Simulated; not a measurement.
# RuAs (Pnma): probes of nuclei, edges and cores

Aim: for RuAs (Pnma) in the cell below, make these runs: field gradients and densities at the nuclei; the cell as listed in the source, atoms relaxed.

Method: DFT PBE, scalar-relativistic, plane waves, PAW.

## Step 1: The starting structure

It takes space group Pnma (No. 62, orthorhombic). Conventional cell: a = 5.763 Å, b = 3.348 Å, c = 6.411 Å, α = 90.00°, β = 90.00°, γ = 90.00°. As (site symmetry m) is surrounded by 6 Ru at 2.47 to 2.61 Å. Ru (site symmetry m) is surrounded by 6 As at 2.47 to 2.61 Å.

As a file:

```cif
data_structure
_symmetry_space_group_name_H-M 'P 1'
_symmetry_Int_Tables_number 1
_cell_length_a 5.7632
_cell_length_b 3.3481
_cell_length_c 6.4110
_cell_angle_alpha 90.000
_cell_angle_beta 90.000
_cell_angle_gamma 90.000
_cell_volume 123.71
loop_
_atom_site_label
_atom_site_type_symbol
_atom_site_fract_x
_atom_site_fract_y
_atom_site_fract_z
_atom_site_occupancy
As1 As 0.69652 0.25000 0.06895 1
As2 As 0.30348 0.75000 0.93105 1
As3 As 0.19652 0.25000 0.43105 1
As4 As 0.80348 0.75000 0.56895 1
Ru1 Ru 0.49895 0.25000 0.70341 1
Ru2 Ru 0.50105 0.75000 0.29659 1
Ru3 Ru 0.99895 0.25000 0.79659 1
Ru4 Ru 0.00105 0.75000 0.20341 1
```

This cell comes from an earlier session at PBE: 15.463 Å³/atom at -0.01 GPa, on a 6×10×6 mesh.

## Step 2: Field gradients and densities at the nuclei

Contents of input.yaml:

```yaml
crystal:
  lattice:
    - [5.7631594116, 0.0, 0.0]
    - [0.0, 3.3481417953, 0.0]
    - [0.0, 0.0, 6.4110336561]
  atoms:
    - { symbol: As, position: [0.6965207368, 0.25, 0.0689508595] }
    - { symbol: As, position: [0.303479262, 0.75, 0.9310491565] }
    - { symbol: As, position: [0.1965207368, 0.25, 0.4310491405] }
    - { symbol: As, position: [0.803479262, 0.75, 0.5689508435] }
    - { symbol: Ru, position: [0.4989466458, 0.25, 0.7034052949], spin: 0.24 }
    - { symbol: Ru, position: [0.5010533554, 0.75, 0.296594698], spin: -0.24 }
    - { symbol: Ru, position: [0.9989466458, 0.25, 0.7965947051], spin: 0.24 }
    - { symbol: Ru, position: [0.0010533554, 0.75, 0.203405302], spin: -0.24 }
basis:
  ecutwfc: 420
  ecutrho_ratio: 4
kpoints:
  mp_grid: { grid: [6, 10, 6] }
hamiltonian:
  xc: pbe
  pseudopotentials: { kind: paw, frozen_core: stored }
scf:
  occupations: { method: gaussian, width: 0.05 }
  lower_state_search: "off"
output:
  forces: true
  stress: true
  eigenvalues: true
  populations: true
  efg:
    contact_densities: true
    quadrupole_moments_barn: { As: 0.311, Ru: 0.079 }
magnetization:
  spin_polarized: true
checkpoint:
  read: start.run
  write: ck
  compress: false
  write_wavefunctions: false
  write_every: 100000
```

start.run is the folder with the converged state of an earlier run on this cell.

Launch:

```sh
> dft run input.yaml --threads 2 --pin off --max-ram 5120MiB --backend cpu --events-out ev --progress --plain --runs-dir out
```

Log:

```text
Warning: RAYON_NUM_THREADS=2 ignored (pool sized by the plan → 2); use --threads N
Ru: output.efg is read without spin–orbit coupling, which moves field gradients at and beside such atoms by some per cent and up to a factor of two; PAW files take it under magnetization.noncollinear and magnetization.spin_orbit
Engine: dft, x86_64-unknown-linux-gnu
Pseudopotentials: kind: paw
Pseudopotential: As, paw, valence charge 15, recommended cutoff 420 eV (normal), As.paw
Pseudopotential: Ru, paw, valence charge 16, recommended cutoff 420 eV (normal), Ru.paw
Functional definition: PBE
  parameter kappa = 0.804
  parameter beta = 0.06672455060314922
  exchange = pbe_x(kappa = kappa, mu = beta*pi^2/3)
  correlation = pbe_c(beta = beta)
Crystal: 8 atoms, lattice volume = 123.707 Å³
Basis set: ecut = 420 eV, 2425 PW (Γ), exchange–correlation on 80×48×90 points (8 copies of the dense FFT grid, shifted against one another)
Bands: 75, of which v1, the nominal top of the filled ones, is band 62 counted from 1 (61 counted from 0)
Symmetry: 4 space group operations
Space group: Pmc21 (ITA 26), of the structure as read, at distance tolerance 5.0e-5 Å
Magnetic group: BNS 62.443 (UNI 541), of the structure as read, at distance tolerance 5.0e-5 Å
k-points: 96 of 360 (time reversal used)
Non-local potential: As, projectors of the file, l = 0: 2, l = 1: 2, l = 2: 3, l = 3: 1
Non-local potential: Ru, projectors of the file, l = 0: 3, l = 1: 2, l = 2: 2, l = 3: 1
PAW form: soft (Blöchl's): semilocal exchange-correlation on the pseudo side does not see the compensation charge
PAW one-centre angular grid: As, 590 points (default); XC on 64 Gauss nodes
PAW one-centre angular grid: Ru, 590 points (default); XC on 64 Gauss nodes
Initial density: read from a saved state, or passed on in memory by an earlier SCF of this step, an earlier step, the calling program or the single point that the run made first
Starting moments: Σ|m| = 0.96 μB on 4 of 8 sites; this step starts from the density that it was given
Initial wavefunctions: pseudopotential atomic-orbital guess
Functional: x = pbe(κ = 0.804, μ = 0.2195149727645171), c = pbe(β = 0.06672455060314922)
iter 1 solved again at ethr=8.01e-8 eV; its pass at ethr=3.10e-3 eV (dr2=9.94e-5 eV) is discarded
SCF iter   1: F=—  HF=-42941.227531 eV  |F-HF|=—  |Δ(HF+E_count)|=         —  Δρ=4.31e-7 (↑4.31e-7 ↓3.83e-7)  dr2=5.72e-10  dr2_m=4.11e-11  M=-0.000 μB ∫|m|=1.061 μB  β_m=0.30  ethr=8.01e-8  ⟨swp⟩=3.2  Hψ=88352  notcnv=0
eigensolver tolerance schedule: the retry pair's looser diagonalisation over-reported the residual by 173752.03 of it (diagonalisation noise at an unbounded share of the residual, at the tolerance the schedule requests for it); recorded, not acted on — ethr = c·dr2/N_el stays at c = 1.0e-1
preconditioner: auto → Kerker (q_TF=auto, 2.729 Å⁻¹)  [metal: Δε(μ)=0.006 eV  Ē_g=7.833 eV  σ=0.050 eV  W_gap=0.06  n_scr=42 (ndim 8)  ℏωp=24.1 eV  f_vac=0.000  D(μ)=2.61/eV (n_scr^D=10)]
spin=Collinear: Kerker preconditioning applied to the charge; magnetization (m = ρ↑ − ρ↓) channel mixes plain (no charge-response kernel on spin).
SCF iter   2: F=-42941.227531 eV  HF=-42941.227531 eV  |F-HF|=0.00e0  |Δ(HF+E_count)|=   5.72e-8  Δρ=1.47e-7 (↑1.45e-7 ↓1.47e-7)  dr2=2.46e-11  dr2_m=1.73e-11  M=-0.000 μB ∫|m|=1.061 μB  ethr=1.00e-12  ⟨swp⟩=6.3  Hψ=59121  notcnv=0
SCF 1 converged in 2 iterations: F = -42941.227531 eV  dr2 = 2.46e-11
SCF converged after 2 iterations
Magnetization: -0.0000 μB (62.0000 up, 62.0000 down)
Absolute magnetization: 1.0619 μB (∫|ρ↑−ρ↓|, with the PAW one-centre terms)
Spin contamination: 0.3847 ħ² per cell (⟨S²⟩ above its minimum at these occupations)
Per-site moments (μB) at R_I (Å): [(-0.0038278547397662703, 1.0176811836440645), (0.00382785198656782, 1.0176811629554279), (-0.0038278547397662473, 1.0176811836440647), (0.0038278519865678397, 1.0176811629554279), (0.22189239983443848, 1.0176811836440647), (-0.22189240580200098, 1.0176811629554279), (0.22189239983443879, 1.0176811836440645), (-0.2218924058020011, 1.0176811629554279)]
Free energy (F): -42941.227531 eV
Harris-Foulkes:  -42941.227531 eV  (|F-HF|=0.00e0)
Internal energy: -42941.224274 eV  (E = F + TS)
E sigma→0 (E₀):  -42941.225902 eV
Entropy (-TS):   -0.003258 eV (-0.407 meV/atom)
Fermi energy:    18.036371 eV
--- Per-component energies (eV) ---
  E_band       = -1041.010089
  E_kinetic    = 2484.263402
  E_local      = -11208.212345  (includes V_loc(G=0)·N_el)
  E_nonlocal   = -1293.466435
  E_hartree    = 5115.746491
  E_xc         = -1081.277492
  E_vxc        = -1277.603886  (∫ρ·V_xc dr)
  E_paw        = -21196.206158  (= ΣΔE_a)
  E_vpaw       = 22.516925  (= ΣTr[D̂ρ^β])
  E_aug_tail   = -0.000692  (compensation charges beyond the density's cutoff)
  E_ewald      = -15762.071044
  E_smearing   = -0.003258  (= −TS)
  E_closure    = 0.000000  (closes the sum)
  Σ components = -42941.227531   (vs F -42941.227531, Δ=0.00e0)
--- Forces (eV/Å), atoms counted from 1 ---
  atom   1  As     0.00092066     0.00000000    -0.00114516
  atom   2  As    -0.00092031     0.00000000     0.00114333
  atom   3  As     0.00092066     0.00000000     0.00114516
  atom   4  As    -0.00092031     0.00000000    -0.00114333
  atom   5  Ru     0.00423661     0.00000000     0.00033138
  atom   6  Ru    -0.00423695     0.00000000    -0.00033115
  atom   7  Ru     0.00423661     0.00000000    -0.00033138
  atom   8  Ru    -0.00423695     0.00000000     0.00033115
  max |Σ_I F_I| component: 5.11e-9 eV/Å
--- Stress (GPa, compression-positive) ---
       -0.011585       0.000000       0.000000
        0.000000      -0.003771       0.000000
        0.000000       0.000000      -0.007115
  P = ⅓ Tr σ = -0.0075 GPa (-0.075 kbar)
--- PAW observables at the nuclei: V_zz in 10²¹ V/m², potentials from the cell's mean, atoms counted from 1 ---
  atom   1  As V_zz =    -9.467049   η = 0.3589   by run symmetry: allowed   C_q = -71.1917 MHz
            electrostatic potential = -4523.541623 V   contact ρ = 235490.738262 e/Å³   contact ρ_s (e/Å³): all electrons -0.136753, valence -0.125564
  atom   2  As V_zz =    -9.467048   η = 0.3589   by run symmetry: allowed   C_q = -71.1917 MHz
            electrostatic potential = -4523.541623 V   contact ρ = 235490.738261 e/Å³   contact ρ_s (e/Å³): all electrons +0.136753, valence +0.125564
  atom   3  As V_zz =    -9.467049   η = 0.3589   by run symmetry: allowed   C_q = -71.1917 MHz
            electrostatic potential = -4523.541623 V   contact ρ = 235490.738262 e/Å³   contact ρ_s (e/Å³): all electrons -0.136753, valence -0.125564
  atom   4  As V_zz =    -9.467048   η = 0.3589   by run symmetry: allowed   C_q = -71.1917 MHz
            electrostatic potential = -4523.541623 V   contact ρ = 235490.738261 e/Å³   contact ρ_s (e/Å³): all electrons +0.136753, valence +0.125564
  atom   5  Ru V_zz =    +5.368077   η = 0.8752   by run symmetry: allowed   C_q = +10.2542 MHz
            electrostatic potential = -6799.779172 V   contact ρ = 719456.596016 e/Å³   contact ρ_s (e/Å³): all electrons +0.218760, valence +1.396234
  atom   6  Ru V_zz =    +5.368077   η = 0.8752   by run symmetry: allowed   C_q = +10.2542 MHz
            electrostatic potential = -6799.779171 V   contact ρ = 719456.596021 e/Å³   contact ρ_s (e/Å³): all electrons -0.218759, valence -1.396234
  atom   7  Ru V_zz =    +5.368077   η = 0.8752   by run symmetry: allowed   C_q = +10.2542 MHz
            electrostatic potential = -6799.779172 V   contact ρ = 719456.596016 e/Å³   contact ρ_s (e/Å³): all electrons +0.218760, valence +1.396234
  atom   8  Ru V_zz =    +5.368077   η = 0.8752   by run symmetry: allowed   C_q = +10.2542 MHz
            electrostatic potential = -6799.779171 V   contact ρ = 719456.596021 e/Å³   contact ρ_s (e/Å³): all electrons -0.218759, valence -1.396234
--- Band table (eV; the first three rows and the last of 192) ---
  k-point 0 ↑: bands = ["-54.4796", "-54.4601", "-54.3028", "-54.2832", "-24.7133", "-24.5632", "-24.5455", "-24.5224", "-24.5177", "-24.4946", "-24.4412", "-24.3405", "-24.3314", "-24.3041", "-24.2668", "-24.2430", "-18.1956", "-18.1940", "-18.1869", "-18.1847", "-18.1808", "-18.1803", "-18.1705", "-18.1700", "-18.1383", "-18.1314", "-18.1309", "-18.1304", "-18.1302", "-18.1290", "-18.1290", "-18.1281", "-18.1230", "-18.1197", "-18.1152", "-18.1135", "3.9575", "5.7438", "6.5339", "7.0831", "11.1137", "11.2647", "13.1198", "13.1914", "13.7285", "13.7677", "13.8253", "14.0324", "14.2747", "14.7213", "15.5646", "15.6118", "15.9771", "16.0121", "16.1337", "16.2028", "16.6473", "16.9773", "17.1744", "17.2697", "17.3297", "17.6731", "17.7580", "18.7400", "19.1281", "20.2219", "20.5424", "20.5744", "20.6001", "22.2243", "22.8652", "23.4904", "23.8157", "24.0869", "24.2597"]
  k-point 1 ↑: bands = ["-54.4796", "-54.4601", "-54.3028", "-54.2832", "-24.7132", "-24.5632", "-24.5455", "-24.5224", "-24.5177", "-24.4938", "-24.4409", "-24.3411", "-24.3316", "-24.3044", "-24.2668", "-24.2430", "-18.1954", "-18.1941", "-18.1867", "-18.1848", "-18.1808", "-18.1803", "-18.1704", "-18.1701", "-18.1379", "-18.1316", "-18.1314", "-18.1303", "-18.1303", "-18.1290", "-18.1289", "-18.1281", "-18.1228", "-18.1200", "-18.1150", "-18.1135", "4.0441", "5.5475", "6.6194", "7.0595", "10.9355", "11.8014", "12.7667", "13.2214", "13.6223", "13.8208", "13.9651", "14.0568", "14.3507", "14.6939", "15.3620", "15.6416", "15.8860", "15.9573", "16.1227", "16.4170", "16.5818", "16.6709", "16.8954", "17.1883", "17.5609", "17.5613", "18.2084", "18.7363", "19.3048", "20.1096", "20.4186", "20.5791", "20.8673", "22.2878", "22.4994", "23.6811", "23.8567", "24.4799", "24.5145"]
  k-point 2 ↑: bands = ["-54.4796", "-54.4601", "-54.3028", "-54.2832", "-24.7130", "-24.5633", "-24.5455", "-24.5224", "-24.5176", "-24.4922", "-24.4404", "-24.3422", "-24.3322", "-24.3049", "-24.2667", "-24.2431", "-18.1951", "-18.1943", "-18.1863", "-18.1852", "-18.1806", "-18.1803", "-18.1704", "-18.1702", "-18.1367", "-18.1332", "-18.1314", "-18.1304", "-18.1299", "-18.1290", "-18.1290", "-18.1280", "-18.1224", "-18.1208", "-18.1145", "-18.1137", "4.2942", "5.1290", "6.7627", "6.9925", "11.0612", "12.1186", "12.6545", "13.2190", "13.4725", "13.9505", "14.1023", "14.1713", "14.4419", "14.6963", "14.8143", "15.5926", "15.7285", "15.8569", "16.0280", "16.3590", "16.5909", "16.6553", "16.6708", "17.1944", "17.2892", "17.5163", "18.9605", "19.0619", "19.5479", "19.8092", "20.1986", "20.3790", "21.5417", "22.1962", "22.4920", "23.3241", "24.4439", "24.9764", "25.0428"]
  k-point 95 ↓: bands = ["-54.4665", "-54.4665", "-54.2899", "-54.2899", "-24.6029", "-24.6029", "-24.5984", "-24.5984", "-24.4619", "-24.4619", "-24.4485", "-24.4485", "-24.3226", "-24.3226", "-24.3082", "-24.3082", "-18.1891", "-18.1891", "-18.1881", "-18.1881", "-18.1724", "-18.1724", "-18.1719", "-18.1719", "-18.1332", "-18.1332", "-18.1325", "-18.1325", "-18.1294", "-18.1294", "-18.1287", "-18.1287", "-18.1138", "-18.1138", "-18.1137", "-18.1137", "6.6288", "6.6288", "6.6365", "6.6365", "11.5922", "11.5922", "11.6032", "11.6032", "13.7913", "13.7913", "13.8042", "13.8042", "14.2796", "14.2796", "14.2956", "14.2956", "15.9119", "15.9119", "15.9327", "15.9327", "17.1792", "17.1792", "17.2520", "17.2520", "17.8769", "17.8769", "18.2669", "18.2669", "20.4632", "20.4632", "20.4718", "20.4718", "21.3594", "21.3594", "21.3628", "21.3628", "23.4384", "23.4384", "23.4691"]
--- Löwdin populations: 8 sites ---
  site symbol       q [e]    m [muB]
     0     As     14.9175    -0.0050
     1     As     14.9175     0.0050
     2     As     14.9175    -0.0050
     3     As     14.9175     0.0050
     4     Ru     15.9458     0.2468
     5     Ru     15.9458    -0.2468
     6     Ru     15.9458     0.2468
     7     Ru     15.9458    -0.2468
  spilling = 0.004411 (of n_electrons = 124.000000)
```

It took 2.5 min on 2 threads of Intel Xeon at 2.50GHz (Skylake/Cascade Lake), shared host; peak memory 1.3 GiB.

This gives: volume 15.463 Å³/atom, pressure -0.01 GPa, metallic, moments in the atoms' spheres Ru 0.22, -0.22 μB.

| site | Vzz (10²¹ V/m²) | η | isotope | CQ (MHz) |
| --- | --- | --- | --- | --- |
| As1 | -9.467 | 0.36 | 75As | -71.19 |
| As2 | -9.467 | 0.36 | 75As | -71.19 |
| As3 | -9.467 | 0.36 | 75As | -71.19 |
| As4 | -9.467 | 0.36 | 75As | -71.19 |
| Ru5 | 5.368 | 0.88 | 99Ru | 10.25 |
| Ru6 | 5.368 | 0.88 | 99Ru | 10.25 |
| Ru7 | 5.368 | 0.88 | 99Ru | 10.25 |
| Ru8 | 5.368 | 0.88 | 99Ru | 10.25 |

(Continued in part 2 of 2.)
